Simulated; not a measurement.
# GeH4O (singlet): one geometry, many settings at distance Ge1–O2 = 6.100 Å

Aim: run GeH4O (singlet) at one geometry under a spread of methods and options, and see what each costs and gives.

The runs use an electronic-structure code, Gaussian basis; the settings change from run to run.

22 further runs of the same task are left out: 1 for a known fault of the program, 2 for a mislabelled method, 13 that didn't finish, 6 set aside as unsound or not needed.

## 1. The system

The geometry derives from a PBE0/def2-TZVP stationary point (not a proven minimum). One bond is set to the value named and the two fragments are kept rigid. No spin-orbit coupling is included. The filled d shell of Ge may be among the frozen orbitals whatever the setting's name suggests; the logs give the count.

6 atoms, charge 0, spin multiplicity 1.

Atoms are counted from 1 here; the program's logs count them from 0.

Bond lengths: Ge1–H3 1.541 Å, Ge1–H4 1.531 Å, Ge1–H5 1.541 Å, O2–H6 0.959 Å. Angles: H3–Ge1–H4 111.4°, H3–Ge1–H5 109.7°, H4–Ge1–H5 111.4°.

## 2. NEVPT2(8,6)/STO-3G

in.yaml reads:

```yaml
crystal:
  periodic: [false, false, false]
  atoms:
    - {symbol: Ge, position_ang: [0.000000, -0.063662, 1.106172]}
    - {symbol: O, position_ang: [0.000000, 0.336604, -4.980682]}
    - {symbol: H, position_ang: [1.259685, -0.812129, 1.583594]}
    - {symbol: H, position_ang: [0.000000, 1.391697, 1.581046]}
    - {symbol: H, position_ang: [-1.259685, -0.812129, 1.583594]}
    - {symbol: H, position_ang: [0.000000, -0.522511, -5.407389]}
basis:
  gaussian: {orbitals: STO-3G}
correlation: {method: sc_nevpt2, electrons: outside_noble_gas, active_space: {window: {electrons: 8, orbitals: 6}, states: [{multiplicity: 1, weights: [0.5, 0.5]}, {multiplicity: 3, weights: [1]}]}}
```

The run is started by

```sh
$ dft run in.yaml --threads 1 --pin off --events-out ev --progress --plain --max-ram 2393MiB
```

The program printed, cut to the lines that bear on the results:

```text
Functional definition: HF
  name "HF"
  cite "Fock, Z. Phys. 61, 126 (1930) doi:10.1007/BF01340294"
  parent pbe
[...]
328 factors; integrals over basis functions are off by at most 4.5e-8 eV
[...]
mean field -57892.75869643 eV, -2127.5196409725 hartree, gradient 7.7e-7 eV, S^2 0.000000; 6 other end points of the search recorded, 0 dependent functions left out; unrestricted orbitals would lower it
reference -57892.75869643 eV, -2127.5196409725 hartree; 22, 22 occupied and 5, 5 virtual orbitals, 328 factors
state -57901.05066405 eV, -2127.8243651622 hartree
state -57901.04969446 eV, -2127.8243295301 hartree
state -57901.05066405 eV, -2127.8243651622 hartree; corrected -57901.92415121 eV, -2127.8564652230 hartree
state -57901.04969446 eV, -2127.8243295301 hartree; corrected -57901.92319107 eV, -2127.8564299388 hartree
state -57901.05066405 eV, -2127.8243651622 hartree
state -57901.05066405 eV, -2127.8243651622 hartree; corrected -57901.92415121 eV, -2127.8564652230 hartree
state -57900.80872625 eV, -2127.8154741121 hartree
state -57900.80779244 eV, -2127.8154397950 hartree
state -57900.80872625 eV, -2127.8154741121 hartree; corrected -57901.83878716 eV, -2127.8533281522 hartree
state -57900.80779244 eV, -2127.8154397950 hartree; corrected -57901.83789295 eV, -2127.8532952906 hartree
state -57900.80872625 eV, -2127.8154741121 hartree
state -57900.80872625 eV, -2127.8154741121 hartree; corrected -57901.83878716 eV, -2127.8533281523 hartree
state -57901.05066405 eV, -2127.8243651622 hartree; corrected -57901.92415121 eV, -2127.8564652230 hartree
state -57901.04969446 eV, -2127.8243295301 hartree; corrected -57901.92319107 eV, -2127.8564299388 hartree
state -57901.05066405 eV, -2127.8243651622 hartree; corrected -57901.92415121 eV, -2127.8564652230 hartree
[...]
Total energy: -57901.92391117 eV, -2127.8564564020 hartree
```

It took 3.2 s on 1 thread of Arm Neoverse V1, shared host.

From the report: 100 determinants; active occupations (of the averaged states) 2.00, 1.97, 1.75, 1.25, 1.00, 0.03.

## 3. CCSD(T) on RHF/def2-mTZVP

Changes to in.yaml since step 2:

```diff
@@ -10,3 +10,4 @@
 basis:
-  gaussian: {orbitals: STO-3G}
-correlation: {method: sc_nevpt2, electrons: outside_noble_gas, active_space: {window: {electrons: 8, orbitals: 6}, states: [{multiplicity: 1, weights: [0.5, 0.5]}, {multiplicity: 3, weights: [1]}]}}
+  gaussian: {orbitals: def2-mTZVP}
+magnetization: {spin_polarized: false}
+correlation: {method: ccsd_t, electrons: outside_noble_gas}
```

The command is unchanged.

The program printed, cut to the lines that bear on the results:

```text
Functional definition: HF
  name "HF"
  cite "Fock, Z. Phys. 61, 126 (1930) doi:10.1007/BF01340294"
  parent pbe
[...]
696 factors; integrals over basis functions are off by at most 1.1e-3 eV
[...]
mean field -58566.25608840 eV, -2152.2702136144 hartree, gradient 7.9e-6 eV, S^2 0.000000; 3 other end points of the search recorded, 0 dependent functions left out; unrestricted orbitals would lower it
unrestricted determinant -58571.87906672 eV, -2152.4768542564 hartree, S^2 1.0101
15 core orbitals not correlated: weight in the atoms' cores, before any rotation towards them, 1.000 or more for the frozen orbitals, at most 0.000 for the correlated occupied ones
reference -58566.25608840 eV, -2152.2702136144 hartree; 7, 7 occupied and 50, 50 virtual orbitals, 696 factors
second order -12.51441597 eV of doubles, -0.00000000 eV of singles
cycle   1  -9.07199470 eV  change    -1.5e0 eV  update   1.6e-1
[...]
cycle  24  -11.88706870 eV  change    6.2e-6 eV  update   1.6e-6
perturbative correction -3.89109115 eV, -0.1429949623 hartree
WARN: the results are in doubt because among natural orbitals full CI differs from the method by +0.750 eV
Total energy: -58582.03424824 eV, -2152.8500502940 hartree
In doubt: among natural orbitals full CI differs from the method by +0.750 eV
```

Wall time 6.5 s (1 thread of Arm Neoverse V1, shared host).

From the report: correlation -15.7782 eV; T1 0.132; largest double amplitude 1.01. Mind the lines of doubt at the end of the log.

## 4. CCSD(T) on RHF/cc-pVDZ

Changes to in.yaml since step 3:

```diff
@@ -10,4 +10,6 @@
 basis:
-  gaussian: {orbitals: def2-mTZVP}
+  gaussian: {orbitals: cc-pVDZ, fitting: {mean_field: def2-universal-jkfit}}
 magnetization: {spin_polarized: false}
-correlation: {method: ccsd_t, electrons: outside_noble_gas}
+correlation: {method: ccsd_t, electrons: all}
+accuracy: high
+scf: {omitted_lower_state_checks: [cluster_reference]}
```

Same command.

The program printed, cut to the lines that bear on the results:

```text
Functional definition: HF
  name "HF"
  cite "Fock, Z. Phys. 61, 126 (1930) doi:10.1007/BF01340294"
  parent pbe
[...]
415 factors; integrals over basis functions are off by at most 3.8e-1 eV
[...]
mean field -58564.52609460 eV, -2152.2066375152 hartree, gradient 2.8e-8 eV, S^2 0.000000; 8 other end points of the search recorded, 0 dependent functions left out; unrestricted orbitals would lower it
reference -58564.52609460 eV, -2152.2066375152 hartree; 22, 22 occupied and 39, 39 virtual orbitals, 415 factors
second order -14.71569673 eV of doubles, -0.00000000 eV of singles
cycle   1  -10.08311252 eV  change    -2.1e0 eV  update   1.5e-1
[...]
cycle  35  -13.43699120 eV  change  -8.9e-10 eV  update  6.6e-10
perturbative correction -2.65341331 eV, -0.0975111407 hartree
WARN: these amplitudes may be one of several solutions (largest doubles amplitude 0.92, level shift 13.12 eV)
Total energy: -58580.61649912 eV, -2152.7979489745 hartree
Checks for a lower state left out: cluster_reference
```

Run time: 8.5 s. Hardware: 1 thread of Arm Neoverse V1, shared host.

From the report: correlation -16.0904 eV; T1 0.053; largest double amplitude 0.92. The report flags that the cluster equations may have other roots.

## 5. BCCD(T)/cc-pVDZ

Changes to in.yaml since step 4:

```diff
@@ -10,6 +10,5 @@
 basis:
-  gaussian: {orbitals: cc-pVDZ, fitting: {mean_field: def2-universal-jkfit}}
+  gaussian: {orbitals: cc-pVDZ}
 magnetization: {spin_polarized: false}
-correlation: {method: ccsd_t, electrons: all}
-accuracy: high
-scf: {omitted_lower_state_checks: [cluster_reference]}
+hamiltonian: {xc: {name: PBE0}, pseudopotentials: {relativity: none}}
+correlation: {method: bccd_t, electrons: outside_noble_gas}
```

Launched as before.

The program printed, cut to the lines that bear on the results:

```text
Functional definition: PBE0
  name "PBE0"
  cite "Adamo & Barone, J. Chem. Phys. 110, 6158 (1999) doi:10.1063/1.478522"
  cite "Perdew, Burke & Ernzerhof, Phys. Rev. Lett. 77, 3865 (1996) doi:10.1103/PhysRevLett.77.3865"
  parent pbe
[...]
630 factors; integrals over basis functions are off by at most 1.0e-3 eV
[...]
mean field -58613.82499189 eV, -2154.0183385746 hartree, gradient 1.3e-8 eV, S^2 0.000000; 2 other end points of the search recorded, 0 dependent functions left out; unrestricted orbitals would lower it
unrestricted determinant -58570.55935543 eV, -2152.4283557610 hartree, S^2 1.0085
15 core orbitals not correlated: weight in the atoms' cores, before any rotation towards them, 0.999 or more for the frozen orbitals, at most 0.000 for the correlated occupied ones
reference -58563.98469094 eV, -2152.1867412973 hartree; 7, 7 occupied and 39, 39 virtual orbitals, 630 factors
second order -15.26596353 eV of doubles, -0.54157458 eV of singles
cycle   1  -9.74435358 eV  change    -2.2e0 eV  update   1.4e-1
[...]
cycle  19  -13.07181182 eV  change   -8.4e-7 eV  update   2.0e-6
perturbative correction -1.59039460 eV, -0.0584459235 hartree
WARN: these amplitudes may be one of several solutions (largest doubles amplitude 0.83, level shift 14.94 eV)
Total energy: -58578.64689736 eV, -2152.7255674449 hartree
```

It took 8 s on 1 thread of Arm Neoverse V1, shared host.

From the report: correlation -14.6622 eV; largest double amplitude 0.83. The report flags that the cluster equations may have other roots.

## 6. MRCISD+Q(4,5)/STO-3G

Changes to in.yaml since step 5:

```diff
@@ -10,5 +10,4 @@
 basis:
-  gaussian: {orbitals: cc-pVDZ}
-magnetization: {spin_polarized: false}
-hamiltonian: {xc: {name: PBE0}, pseudopotentials: {relativity: none}}
-correlation: {method: bccd_t, electrons: outside_noble_gas}
+  gaussian: {orbitals: STO-3G}
+correlation: {method: fic_mrcisd_q, electrons: all, active_space: {window: {electrons: 4, orbitals: 5}}}
+scf: {lower_state_search: off}
```

Same command.

The program printed, cut to the lines that bear on the results:

```text
Functional definition: HF
  name "HF"
  cite "Fock, Z. Phys. 61, 126 (1930) doi:10.1007/BF01340294"
  parent pbe
[...]
291 factors; integrals over basis functions are off by at most 2.7e-5 eV
[...]
mean field -57892.75863035 eV, -2127.5196385441 hartree, gradient 9.0e-7 eV, S^2 0.000000; 0 other end points of the search recorded, 0 dependent functions left out
reference -57892.75863035 eV, -2127.5196385441 hartree; 22, 22 occupied and 5, 5 virtual orbitals, 291 factors
state -57900.81243557 eV, -2127.8156104271 hartree
contracted CI cycle   1: correlation 0.00000000 eV, 0.0000000000 hartree, residual 8.57e0 eV
contracted CI cycle   2: correlation -1.60522780 eV, -0.0589910337 hartree, residual 2.17e0 eV
contracted CI cycle   3: correlation -1.65851113 eV, -0.0609491600 hartree, residual 5.43e-1 eV
contracted CI cycle   4: correlation -1.66234646 eV, -0.0610901055 hartree, residual 1.67e-1 eV
contracted CI cycle   5: correlation -1.66269848 eV, -0.0611030421 hartree, residual 5.41e-2 eV
contracted CI cycle   6: correlation -1.66273067 eV, -0.0611042252 hartree, residual 1.46e-2 eV
contracted CI cycle   7: correlation -1.66273390 eV, -0.0611043437 hartree, residual 5.39e-3 eV
contracted CI cycle   8: correlation -1.66273425 eV, -0.0611043566 hartree, residual 1.66e-3 eV
state -57900.81243557 eV, -2127.8156104271 hartree; corrected -57902.54976515 eV, -2127.8794561115 hartree
Total energy: -57902.54976515 eV, -2127.8794561115 hartree
Checks for a lower state left out: stability, starts, cluster_reference, orbital_swaps, neighbouring_geometries, increment
```

It took 0.87 s on 1 thread of Arm Neoverse V1, shared host.

From the report: 48 determinants; active occupations 1.97, 1.00, 1.00, 0.02, 0.00.

## 7. MP2 on UHF/cc-pVDZ

Changes to in.yaml since step 6:

```diff
@@ -10,4 +10,5 @@
 basis:
-  gaussian: {orbitals: STO-3G}
-correlation: {method: fic_mrcisd_q, electrons: all, active_space: {window: {electrons: 4, orbitals: 5}}}
-scf: {lower_state_search: off}
+  gaussian: {orbitals: cc-pVDZ}
+magnetization: {spin_polarized: true, initial_magnetization: 0}
+correlation: {method: mp2, electrons: outside_noble_gas}
+accuracy: high
```

The command is unchanged.

The program printed, cut to the lines that bear on the results:

```text
Functional definition: HF
  name "HF"
  cite "Fock, Z. Phys. 61, 126 (1930) doi:10.1007/BF01340294"
  parent pbe
[...]
1194 factors; integrals over basis functions are off by at most 1.9e-8 eV
[...]
mean field -58570.55945692 eV, -2152.4283594909 hartree, gradient 4.3e-9 eV, S^2 1.008467; 14 other end points of the search recorded, 0 dependent functions left out
15 core orbitals not correlated: weight in the atoms' cores, before any rotation towards them, 0.999 or more for the frozen orbitals, at most 0.000 for the correlated occupied ones
reference -58570.55945692 eV, -2152.4283594909 hartree; 7, 7 occupied and 39, 39 virtual orbitals, 1194 factors
second order -6.51652778 eV of doubles, -0.00000000 eV of singles
Total energy: -58577.07598471 eV, -2152.6678374698 hartree
```

Wall time 15 s (1 thread of Arm Neoverse V1, shared host).

From the report: ⟨S²⟩ of the determinant 1.008 (pure singlet: 0.00). The determinant is far from a pure spin state, so its energy mixes those of several spin states (harmless only where they are near-degenerate, as at dissociation).

## 8. CCSD on UHF/cc-pVDZ

Changes to in.yaml since step 7:

```diff
@@ -12,3 +12,2 @@
 magnetization: {spin_polarized: true, initial_magnetization: 0}
-correlation: {method: mp2, electrons: outside_noble_gas}
-accuracy: high
+correlation: {method: ccsd, electrons: outside_noble_gas}
```

The command is unchanged.

The program printed, cut to the lines that bear on the results:

```text
Functional definition: HF
  name "HF"
  cite "Fock, Z. Phys. 61, 126 (1930) doi:10.1007/BF01340294"
  parent pbe
[...]
630 factors; integrals over basis functions are off by at most 1.0e-3 eV
[...]
mean field -58570.55935654 eV, -2152.4283558019 hartree, gradient 5.8e-11 eV, S^2 1.008467; 12 other end points of the search recorded, 0 dependent functions left out
determinant -58570.55935654 eV, -2152.4283558019 hartree, with singles and doubles -58578.16745275 eV, -2152.7079481807 hartree
determinant -58570.55923139 eV, -2152.4283512028 hartree, with singles and doubles -58578.16721110 eV, -2152.7079393003 hartree
determinant -58570.55935654 eV, -2152.4283558019 hartree, with singles and doubles -58578.16765752 eV, -2152.7079557057 hartree
determinant -58570.55923139 eV, -2152.4283512028 hartree, with singles and doubles -58578.16741662 eV, -2152.7079468527 hartree
determinant -58564.52763715 eV, -2152.2066942025 hartree, with singles and doubles -58575.96256469 eV, -2152.6269200387 hartree
15 core orbitals not correlated: weight in the atoms' cores, before any rotation towards them, 0.999 or more for the frozen orbitals, at most 0.000 for the correlated occupied ones
reference -58570.55935654 eV, -2152.4283558019 hartree; 7, 7 occupied and 39, 39 virtual orbitals, 630 factors
second order -6.51647754 eV of doubles, -0.00000000 eV of singles
cycle   1  -7.60830804 eV  change   -7.1e-6 eV  update   1.8e-6
Total energy: -58578.16766458 eV, -2152.7079559651 hartree
```

Wall time 19 s (1 thread of Arm Neoverse V1, shared host).

From the report: ⟨S²⟩ of the determinant 1.008 (pure singlet: 0.00); correlation -7.6083 eV; T1 0.008; largest double amplitude 0.05. The determinant is far from a pure spin state, so its energy mixes those of several spin states (harmless only where they are near-degenerate, as at dissociation).

## 9. CCSD(T) on UHF/cc-pVDZ

Changes to in.yaml since step 8:

```diff
@@ -12,2 +12,4 @@
 magnetization: {spin_polarized: true, initial_magnetization: 0}
-correlation: {method: ccsd, electrons: outside_noble_gas}
+correlation: {method: ccsd_t, electrons: outside_noble_gas}
+scf: {lower_state_search: off}
+output: {forces: true}
```

Launched as before.

The program printed, cut to the lines that bear on the results:

```text
Functional definition: HF
  name "HF"
  cite "Fock, Z. Phys. 61, 126 (1930) doi:10.1007/BF01340294"
  parent pbe
[...]
630 factors; integrals over basis functions are off by at most 1.0e-3 eV
[...]
mean field -58570.55935654 eV, -2152.4283558019 hartree, gradient 5.8e-11 eV, S^2 1.008467; 2 other end points of the search recorded, 0 dependent functions left out
15 core orbitals not correlated: weight in the atoms' cores, before any rotation towards them, 0.999 or more for the frozen orbitals, at most 0.000 for the correlated occupied ones
reference -58570.55935654 eV, -2152.4283558019 hartree; 7, 7 occupied and 39, 39 virtual orbitals, 630 factors
second order -6.51647754 eV of doubles, -0.00000000 eV of singles
cycle   1  -7.31484018 eV  change   -8.0e-1 eV  update   5.9e-2
[...]
cycle   5  -7.60831161 eV  change   4.0e-10 eV  update  9.4e-10
perturbative correction -0.10299891 eV, -0.0037851401 hartree
[...]
Total energy: -58578.27066706 eV, -2152.7117412366 hartree
Atom 0 at     0.000000    -0.063662     1.106172 Å, force    -0.000000    -0.213501    -0.120676 eV/Å
Atom 1 at     0.000000     0.336604    -4.980682 Å, force    -0.000000     0.935550     0.465088 eV/Å
Atom 2 at     1.259685    -0.812129     1.583594 Å, force     0.115867    -0.020009     0.016955 eV/Å
Atom 3 at     0.000000     1.391697     1.581046 Å, force    -0.000000     0.253312     0.086027 eV/Å
Atom 4 at    -1.259685    -0.812129     1.583594 Å, force    -0.115867    -0.020009     0.016955 eV/Å
Atom 5 at     0.000000    -0.522511    -5.407389 Å, force    -0.000000    -0.935343    -0.464351 eV/Å
Dipole moment:     0.000000    -0.299222    -0.184361 e Å
Checks for a lower state left out: starts, cluster_reference, orbital_swaps, neighbouring_geometries, increment
```

It took 19 s on 1 thread of Arm Neoverse V1, shared host.

From the report: ⟨S²⟩ of the determinant 1.008 (pure singlet: 0.00); correlation -7.7113 eV; T1 0.008; largest double amplitude 0.05. The determinant is far from a pure spin state, so its energy mixes those of several spin states (harmless only where they are near-degenerate, as at dissociation).

## 10. BCCD(T)/cc-pVDZ

Changes to in.yaml since step 9:

```diff
@@ -11,5 +11,5 @@
   gaussian: {orbitals: cc-pVDZ}
-magnetization: {spin_polarized: true, initial_magnetization: 0}
-correlation: {method: ccsd_t, electrons: outside_noble_gas}
-scf: {lower_state_search: off}
+magnetization: {spin_polarized: false}
+hamiltonian: {xc: {name: PBE0}}
+correlation: {method: bccd_t, electrons: outside_noble_gas}
 output: {forces: true}
```

The command is unchanged.

The program printed, cut to the lines that bear on the results:

```text
Functional definition: PBE0
  name "PBE0"
  cite "Adamo & Barone, J. Chem. Phys. 110, 6158 (1999) doi:10.1063/1.478522"
  cite "Perdew, Burke & Ernzerhof, Phys. Rev. Lett. 77, 3865 (1996) doi:10.1103/PhysRevLett.77.3865"
  parent pbe
[...]
630 factors; integrals over basis functions are off by at most 1.0e-3 eV
[...]
mean field -58613.82499189 eV, -2154.0183385746 hartree, gradient 1.3e-8 eV, S^2 0.000000; 2 other end points of the search recorded, 0 dependent functions left out; unrestricted orbitals would lower it
unrestricted determinant -58570.55935543 eV, -2152.4283557610 hartree, S^2 1.0085
15 core orbitals not correlated: weight in the atoms' cores, before any rotation towards them, 0.999 or more for the frozen orbitals, at most 0.000 for the correlated occupied ones
reference -58563.98469094 eV, -2152.1867412973 hartree; 7, 7 occupied and 39, 39 virtual orbitals, 630 factors
second order -15.26596353 eV of doubles, -0.54157458 eV of singles
cycle   1  -9.74435365 eV  change    -2.2e0 eV  update   1.4e-1
[...]
cycle  32  -13.07181363 eV  change    3.1e-8 eV  update   2.3e-9
perturbative correction -1.59039416 eV, -0.0584459075 hartree
WARN: these amplitudes may be one of several solutions (largest doubles amplitude 0.83, level shift 14.94 eV)
[...]
Total energy: -58578.64689873 eV, -2152.7255674952 hartree
Atom 0 at     0.000000    -0.063662     1.106172 Å, force    -0.000000    -0.215767    -0.122235 eV/Å
Atom 1 at     0.000000     0.336604    -4.980682 Å, force    -0.000000     1.061176     0.467114 eV/Å
Atom 2 at     1.259685    -0.812129     1.583594 Å, force     0.116775    -0.021057     0.038820 eV/Å
Atom 3 at     0.000000     1.391697     1.581046 Å, force     0.000000     0.253878     0.106814 eV/Å
Atom 4 at    -1.259685    -0.812129     1.583594 Å, force    -0.116775    -0.021057     0.038820 eV/Å
Atom 5 at     0.000000    -0.522511    -5.407389 Å, force    -0.000000    -1.057173    -0.529333 eV/Å
Dipole moment:     0.000000    -0.289423    -0.375099 e Å
```

Wall time 13 s (1 thread of Arm Neoverse V1, shared host).

From the report: correlation -14.6622 eV; largest double amplitude 0.83. The report flags that the cluster equations may have other roots.

## 11. The runs in one table

 † marks a result that the program doubts.

```tsv
level	correlated	functions	energy (eV)	time
NEVPT2(8,6)/STO-3G (mean of several states)	outside noble gas	27	-57901.9239	3.2 s
CCSD(T) on RHF/def2-mTZVP †	outside noble gas	72	-58582.0342	6.5 s
CCSD(T) on RHF/cc-pVDZ †	all	61	-58580.6165	8.5 s
BCCD(T)/cc-pVDZ (on PBE0 orbitals) †	outside noble gas	61	-58578.6469	8 s
MRCISD+Q(4,5)/STO-3G	all	27	-57902.5498	0.87 s
MP2 on UHF/cc-pVDZ	outside noble gas	61	-58577.0760	15 s
CCSD on UHF/cc-pVDZ	outside noble gas	61	-58578.1677	19 s
CCSD(T) on UHF/cc-pVDZ	outside noble gas	61	-58578.2707	19 s
BCCD(T)/cc-pVDZ (on PBE0 orbitals) †	outside noble gas	61	-58578.6469	13 s
```

## 12. Summary of results

| quantity | value |
| --- | --- |
| runs | 9 |
| quickest | MRCISD+Q(4,5)/STO-3G, 0.87 s |
| slowest | CCSD on UHF/cc-pVDZ, 19 s |

What this shows: Total energies in different bases, with other cores or another treatment of relativity can't be set against each other. CCSD on UHF/cc-pVDZ took 22 times as long as MRCISD+Q(4,5)/STO-3G; the jobs differ in more than the method.
